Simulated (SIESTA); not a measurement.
# GaGe (F-43m) in SIESTA: further runs, part 2 of 2

SIESTA 5.4.2. Earlier steps stand in the parts before.

## Step 3: Relaxation of cell and atoms, PBEsol, target pressure 5 GPa, at which the enthalpy is minimised

GaGe.fdf reads:

```
SystemName                      GaGe
SystemLabel                     GaGe
NumberOfSpecies                 2
NumberOfAtoms                   2
%block ChemicalSpeciesLabel
  1  32 Ge
  2  31 Ga
%endblock ChemicalSpeciesLabel

LatticeConstant                 1.0 Ang
%block LatticeVectors
     0.0000000000     2.8978440000     2.8978440000
     2.8978440000     0.0000000000     2.8978440000
     2.8978440000     2.8978440000     0.0000000000
%endblock LatticeVectors
AtomicCoordinatesFormat         Fractional
%block AtomicCoordinatesAndAtomicSpecies
     0.0000000000     0.0000000000     0.0000000000  1  Ge
     0.2500000000     0.2500000000     0.2500000000  2  Ga
%endblock AtomicCoordinatesAndAtomicSpecies

%block kgrid.MonkhorstPack
    6   0   0  0.0
    0   6   0  0.0
    0   0   6  0.0
%endblock kgrid.MonkhorstPack
XC.Functional                   GGA
XC.Authors                      PBEsol
PAO.BasisSize                   DZP
PAO.EnergyShift                 0.003 Ry
Mesh.Cutoff                     800 Ry
OccupationFunction              FD
ElectronicTemperature           0.05 eV
MaxSCFIterations                120
SCF.MustConverge                false
SCF.Mixer.Method                Pulay
SCF.Mixer.Weight                0.25
SCF.Mixer.History               8
SCF.DM.Tolerance                5.0e-05
SCF.H.Tolerance                 1.0e-03 eV
WriteForces                     true
Charge.Mulliken                 end
MD.TypeOfRun                    Broyden
MD.Steps                        40
MD.MaxForceTol                  0.02 eV/Ang
MD.MaxDispl                     0.1 Ang
WriteCoorStep                   true
AtomCoorFormatOut               Fractional
MD.VariableCell                 true
MD.MaxStressTol                 0.1 GPa
Target.Pressure                 5 GPa
%block PAO.Basis
  Ge 4
  n=4 0 2
    5.960 0.000
  n=4 1 2
    8.130 0.000
  n=3 2 2
    3.189 0.000
  n=4 2 1
    8.130
  Ga 4
  n=4 0 2
    6.562 0.000
  n=4 1 2
    9.354 0.000
  n=3 2 2
    3.582 0.000
  n=4 2 1
    9.354
%endblock PAO.Basis
```

Potentials or basis: PseudoDojo 0.4 standard (PBEsol files), DZP (energy shift 0.003 Ry; two zetas on semicore shells).

Started as:

```sh
$ siesta GaGe.fdf > GaGe.out 2>&1
```

Results (log left out):

```yaml
Free_energy: -4503.8517 eV
Relaxed_volume: 21.84 Å³/atom
Relaxed_cell: a = 3.953 Å, b = 3.953 Å, c = 3.953 Å, α = 60.00°, β = 60.00°, γ = 60.00°
Space_group_after_relaxing_to_0.05_Å: F-43m (No. 216)
Energy_change_on_relaxing_the_enthalpy_is_what_falls: +21.3 meV/atom
Ionic_steps: 8
Pressure_after_relaxing: 5.0 GPa
Band_gap_on_the_k_mesh: none (metal or under the smearing width)
```

The path:
```
step  energy change (eV)  largest force (eV/Å)  pressure (GPa)  volume (Å³)
   1              0.0000                0.0002           -1.79        48.67
   2             -0.0025                0.0002           -1.53        48.42
   3              0.0635                0.0006            6.19        43.07
   4              0.0323                0.0004            4.41        44.03
   5              0.0494                0.0003            5.39        43.46
   6              0.0443                0.0004            5.13        43.62
   7              0.0445                0.0004            5.14        43.61
   8              0.0427                0.0003            5.03        43.67
```

Final structure:
```xyz
2
Lattice="-0.0001 2.7950 2.7950 2.7950 -0.0001 2.7950 2.7950 2.7950 -0.0001" Properties=species:S:1:pos:R:3 pbc="T T T"
Ge   -0.0001   -0.0001   -0.0001
Ga    1.3975    1.3975    1.3975
```

Levels at points of the mesh, in eV from the Fermi level:
| k point | band 12 | band 13 | band 14 | band 15 | band 16 | band 17 |
| --- | --- | --- | --- | --- | --- | --- |
| (0.00, 0.00, 0.00) | 2.08 | 2.08 | 2.08 | 3.67 | 4.84 | 4.84 |
| (0.50, 0.00, 0.00) | -5.66 | 0.58 | 0.58 | 2.74 | 5.86 | 5.86 |
| (0.00, 0.50, 0.00) | -5.66 | 0.58 | 0.58 | 2.74 | 5.86 | 5.86 |
| (0.50, 0.50, 0.00) | -5.99 | -1.31 | -1.31 | 2.55 | 2.72 | 12.53 |
| (0.00, 0.00, 0.50) | -5.66 | 0.58 | 0.58 | 2.74 | 5.86 | 5.86 |
| (0.50, 0.00, 0.50) | -5.99 | -1.31 | -1.31 | 2.55 | 2.72 | 12.53 |
| (0.00, 0.50, 0.50) | -5.99 | -1.31 | -1.31 | 2.55 | 2.72 | 12.53 |
| (0.50, 0.50, 0.50) | -5.66 | 0.58 | 0.58 | 2.74 | 5.86 | 5.86 |

Caveat: the basis of atomic orbitals isn't converged, which shifts pressures, moduli and gaps.

## Step 4: Relaxation of cell and atoms, PBEsol, target pressure 10 GPa, at which the enthalpy is minimised

Edit GaGe.fdf of step 3 so:

```diff
@@ -50,3 +50,3 @@
 MD.MaxStressTol                 0.1 GPa
-Target.Pressure                 5 GPa
+Target.Pressure                 10 GPa
 %block PAO.Basis
```

Started as:

```sh
$ siesta < GaGe.fdf > GaGe.out 2>&1
```

Results (log left out):

| Quantity | Value |
| --- | --- |
| Free energy | -4503.7377 eV |
| Relaxed volume | 20.59 Å³/atom |
| Relaxed cell | a = 3.876 Å, b = 3.876 Å, c = 3.876 Å, α = 60.01°, β = 60.01°, γ = 60.01° |
| Space group after relaxing (to 0.05 Å) | F-43m (No. 216) |
| Energy change on relaxing (the enthalpy is what falls) | +78.4 meV/atom |
| Ionic steps | 12 |
| Pressure after relaxing | 9.9 GPa |
| Band gap on the k mesh | none (metal or under the smearing width) |

Step by step:
```csv
step,energy change (eV),largest force (eV/Å),pressure (GPa),volume (Å³)
1,0.0000,0.0002,-1.79,48.67
2,-0.0042,0.0002,-1.34,48.24
3,0.2374,0.0010,12.62,40.04
4,0.1276,0.0005,8.83,41.71
5,0.1834,0.0007,10.91,40.77
6,0.1695,0.0007,10.39,40.98
7,0.1818,0.0006,10.85,40.80
8,0.1773,0.0006,10.69,40.86
9,0.1541,0.0007,9.82,41.23
10,0.1464,0.0006,9.54,41.35
11,0.1491,0.0004,9.64,41.31
12,0.1568,0.0001,9.92,41.18
```

Final structure:
```
CELL_PARAMETERS angstrom
-0.00033 2.74073 2.74073
2.74073 -0.00033 2.74073
2.74073 2.74073 -0.00033
ATOMIC_POSITIONS crystal
Ge 0.99998 0.99998 0.99998
Ga 0.25003 0.25003 0.25003
```

Levels at points of the mesh, in eV from the Fermi level:
| k point | band 12 | band 13 | band 14 | band 15 | band 16 | band 17 |
| --- | --- | --- | --- | --- | --- | --- |
| (0.00, 0.00, 0.00) | 2.24 | 2.24 | 2.24 | 4.61 | 5.00 | 5.00 |
| (0.50, 0.00, 0.00) | -5.88 | 0.63 | 0.63 | 3.10 | 6.03 | 6.03 |
| (0.00, 0.50, 0.00) | -5.88 | 0.63 | 0.63 | 3.10 | 6.03 | 6.03 |
| (0.50, 0.50, 0.00) | -6.14 | -1.39 | -1.39 | 2.59 | 2.79 | 13.22 |
| (0.00, 0.00, 0.50) | -5.88 | 0.63 | 0.63 | 3.10 | 6.03 | 6.03 |
| (0.50, 0.00, 0.50) | -6.14 | -1.39 | -1.39 | 2.59 | 2.79 | 13.22 |
| (0.00, 0.50, 0.50) | -6.14 | -1.39 | -1.39 | 2.59 | 2.79 | 13.22 |
| (0.50, 0.50, 0.50) | -5.88 | 0.63 | 0.63 | 3.10 | 6.03 | 6.03 |

Caveat: the volume moved by over 15 %; the basis of atomic orbitals isn't converged, which shifts pressures, moduli and gaps.

## Step 5: Relaxation of cell and atoms, PBEsol, target pressure 20 GPa, at which the enthalpy is minimised

Edit GaGe.fdf of step 4 so:

```diff
@@ -50,3 +50,3 @@
 MD.MaxStressTol                 0.1 GPa
-Target.Pressure                 10 GPa
+Target.Pressure                 20 GPa
 %block PAO.Basis
```

Started as:

```sh
$ siesta < GaGe.fdf > GaGe.out 2>&1
```

It converged, with:

* Free energy: -4503.4064 eV
* Relaxed volume: 18.78 Å³/atom
* Relaxed cell: a = 3.759 Å, b = 3.759 Å, c = 3.759 Å, α = 60.00°, β = 60.00°, γ = 60.00°
* Space group after relaxing (to 0.05 Å): F-43m (No. 216)
* Energy change on relaxing (the enthalpy is what falls): +244.3 meV/atom
* Ionic steps: 12
* Pressure after relaxing: 20.0 GPa
* Band gap on the k mesh: none (metal or under the smearing width)

The path:
| step | energy change (eV) | largest force (eV/Å) | pressure (GPa) | volume (Å³) |
| --- | --- | --- | --- | --- |
| 1 | 0.0000 | 0.0002 | -1.79 | 48.67 |
| 2 | -0.0068 | 0.0002 | -0.96 | 47.88 |
| 3 | 0.8366 | 0.0011 | 29.37 | 35.30 |
| 4 | 0.2746 | 0.0004 | 13.81 | 39.59 |
| 5 | 0.6351 | 0.0007 | 24.31 | 36.51 |
| 6 | 0.4106 | 0.0008 | 18.07 | 38.22 |
| 7 | 0.5201 | 0.0008 | 20.87 | 37.32 |
| 8 | 0.4950 | 0.0009 | 20.18 | 37.52 |
| 9 | 0.4772 | 0.0008 | 19.72 | 37.66 |
| 10 | 0.4729 | 0.0008 | 19.62 | 37.70 |
| 11 | 0.4725 | 0.0005 | 19.61 | 37.70 |
| 12 | 0.4886 | 0.0001 | 20.01 | 37.57 |

Final structure:
```xyz
2
Lattice="-0.0001 2.6582 2.6582 2.6582 -0.0001 2.6582 2.6582 2.6582 -0.0001" Properties=species:S:1:pos:R:3 pbc="T T T"
Ge   -0.0001   -0.0001   -0.0001
Ga    1.3291    1.3291    1.3291
```

Levels at points of the mesh, in eV from the Fermi level:
```
           k point  band 10  band 11  band 12  band 13  band 14  band 15  band 16  band 17  band 18  band 19
(0.00, 0.00, 0.00)   -14.28   -12.01     2.52     2.52     2.52     5.25     5.25     5.25     6.51    14.80
(0.50, 0.00, 0.00)   -14.29    -9.25    -6.27     0.72     0.72     3.71     6.30     6.30    12.48    14.39
(0.00, 0.50, 0.00)   -14.29    -9.25    -6.27     0.72     0.72     3.71     6.30     6.30    12.48    14.39
(0.50, 0.50, 0.00)   -14.28    -7.84    -6.41    -1.53    -1.53     2.66     2.91    14.33    14.33    15.93
(0.00, 0.00, 0.50)   -14.29    -9.25    -6.27     0.72     0.72     3.71     6.30     6.30    12.48    14.39
(0.50, 0.00, 0.50)   -14.28    -7.84    -6.41    -1.53    -1.53     2.66     2.91    14.33    14.33    15.93
(0.00, 0.50, 0.50)   -14.28    -7.84    -6.41    -1.53    -1.53     2.66     2.91    14.33    14.33    15.93
(0.50, 0.50, 0.50)   -14.29    -9.24    -6.27     0.72     0.72     3.71     6.30     6.30    12.47    14.39
```

Caveat: the volume moved by over 15 %; the basis of atomic orbitals isn't converged, which shifts pressures, moduli and gaps.

## Step 6: Summary

| cell | gap on the mesh (eV) | pressure (GPa) |
| --- | --- | --- |
| relaxed | none | 0.0 |
| relaxed to 5 GPa | none | 5.0 |
| relaxed to 10 GPa | none | 9.9 |
| relaxed to 20 GPa | none | 20.0 |

Alike in all rows: task relaxation of cell and atoms; level PBEsol; potentials or basis PseudoDojo 0.4 standard (PBEsol files), DZP (energy shift 0.003 Ry; two zetas on semicore shells); no spin polarisation; k mesh 6 × 6 × 6; smearing fermi-dirac 0.05 eV; grid cutoff 800 Ry; energy shift 0.003 Ry.

Caveats: the basis of atomic orbitals isn't converged, which shifts pressures, moduli and gaps; the volume moved by over 15 % (some runs).

Total energies depend on the potentials used, so only differences within one code and one set of settings carry meaning.
